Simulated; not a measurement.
# Ga2O3: Si on a Ga site

What does a Si on a Ga site cost in Ga2O3, and how do its neighbours move? It is set in a cell of 40 host atoms.

Program: an electronic-structure code. Level of theory: DFT PBE, scalar-relativistic, plane waves, PAW. These are calculated values, not measurements.

### 1 The starting structure

It takes space group C2/m (No. 12, monoclinic). The conventional cell has a = 12.280 Å, b = 3.048 Å, c = 5.817 Å, α = 90.00°, β = 103.76°, γ = 90.00°. Ga (site symmetry m) is surrounded by 6 O at 1.94 to 2.08 Å. Around Ga (site symmetry m) lie 4 O at 1.84 to 1.87 Å. O (site symmetry m) has 3 Ga at 1.84 to 1.94 Å as nearest neighbours. Around O (site symmetry m) lie 4 Ga at 1.87 to 2.08 Å. Around O (site symmetry m) lie 3 Ga at 1.84 to 1.95 Å.

As a file:

```cif
data_structure
_symmetry_space_group_name_H-M 'P 1'
_symmetry_Int_Tables_number 1
_cell_length_a 6.3265
_cell_length_b 6.3265
_cell_length_c 5.8174
_cell_angle_alpha 103.352
_cell_angle_beta 103.352
_cell_angle_gamma 27.874
_cell_volume 105.73
loop_
_atom_site_label
_atom_site_type_symbol
_atom_site_fract_x
_atom_site_fract_y
_atom_site_fract_z
_atom_site_occupancy
Ga1 Ga 0.34116 0.34116 0.68527 1
Ga2 Ga 0.65884 0.65884 0.31473 1
Ga3 Ga 0.90953 0.90953 0.20521 1
Ga4 Ga 0.09047 0.09047 0.79479 1
O1 O 0.50353 0.50353 0.74334 1
O2 O 0.49647 0.49647 0.25666 1
O3 O 0.82663 0.82663 0.43677 1
O4 O 0.17337 0.17337 0.56323 1
O5 O 0.16450 0.16450 0.10915 1
O6 O 0.83550 0.83550 0.89085 1
```

The structure comes from the Materials Project (structure only).

### 2 A first look at the start

Contents of input.yaml:

```yaml
crystal:
  lattice:
    - [6.14023671, -1.52378368, 0.0]
    - [6.14023671, 1.52378368, 0.0]
    - [-1.38413089, 0.0, 5.65034886]
  atoms:
    - { symbol: Ga, position: [0.3411617, 0.3411617, 0.68526966] }
    - { symbol: Ga, position: [0.6588383, 0.6588383, 0.31473034] }
    - { symbol: Ga, position: [0.9095256, 0.9095256, 0.205214] }
    - { symbol: Ga, position: [0.0904744, 0.0904744, 0.794786] }
    - { symbol: O, position: [0.50353087, 0.50353087, 0.74333591] }
    - { symbol: O, position: [0.49646913, 0.49646913, 0.25666409] }
    - { symbol: O, position: [0.82662894, 0.82662894, 0.43676984] }
    - { symbol: O, position: [0.17337106, 0.17337106, 0.56323016] }
    - { symbol: O, position: [0.16450498, 0.16450498, 0.10915408] }
    - { symbol: O, position: [0.83549502, 0.83549502, 0.89084592] }
basis:
  ecutwfc: 420
kpoints:
  mp_grid: { grid: [6, 6, 4] }
hamiltonian:
  xc: pbe
scf:
  occupations: { method: gaussian, width: 0.1 }
output:
  forces: true
  stress: true
  eigenvalues: true
```

Launch:

```console
> dft run input.yaml --threads 4 --pin off --max-ram 8192MiB --backend cpu --events-out ev --progress --plain --runs-dir out
```

Log, shortened:

```text
[...]
SCF converged after 7 iterations
Free energy (F): -18540.040115 eV
[...]
E sigma→0 (E₀):  -18540.040115 eV
Fermi energy:    9.211587 eV
[...]
--- Forces (eV/Å), atoms counted from 1 ---
  atom   1  Ga     0.02825258    -0.00000000     0.04805171
  atom   2  Ga    -0.02825258     0.00000000    -0.04805171
  atom   3  Ga     0.02058813     0.00000000    -0.01977866
  atom   4  Ga    -0.02058813    -0.00000000     0.01977866
  atom   5  O     -0.00444886     0.00000000    -0.02235576
  atom   6  O      0.00444886     0.00000000     0.02235576
  atom   7  O      0.01187637    -0.00000000     0.01612995
  atom   8  O     -0.01187637     0.00000000    -0.01612995
[...]
--- Stress (GPa, compression-positive) ---
        6.644928       0.000000       0.120243
        0.000000       6.993935      -0.000000
        0.120240      -0.000000       6.588073
  P = ⅓ Tr σ = 6.7423 GPa (67.423 kbar)
--- Band table (eV; the first three rows and the last of 47) ---
[...]
```

Wall time 15 s (4 threads of AMD EPYC (Zen 3), shared host); peak memory 0.59 GiB.

Read-out: pressure 6.7 GPa, largest force 0.15 eV/Å, gap on this mesh 2.31 eV. The gap decides the next run's mesh: 10×10×6 points and a smearing of 0.02 eV.

[end of part 1 of 4]
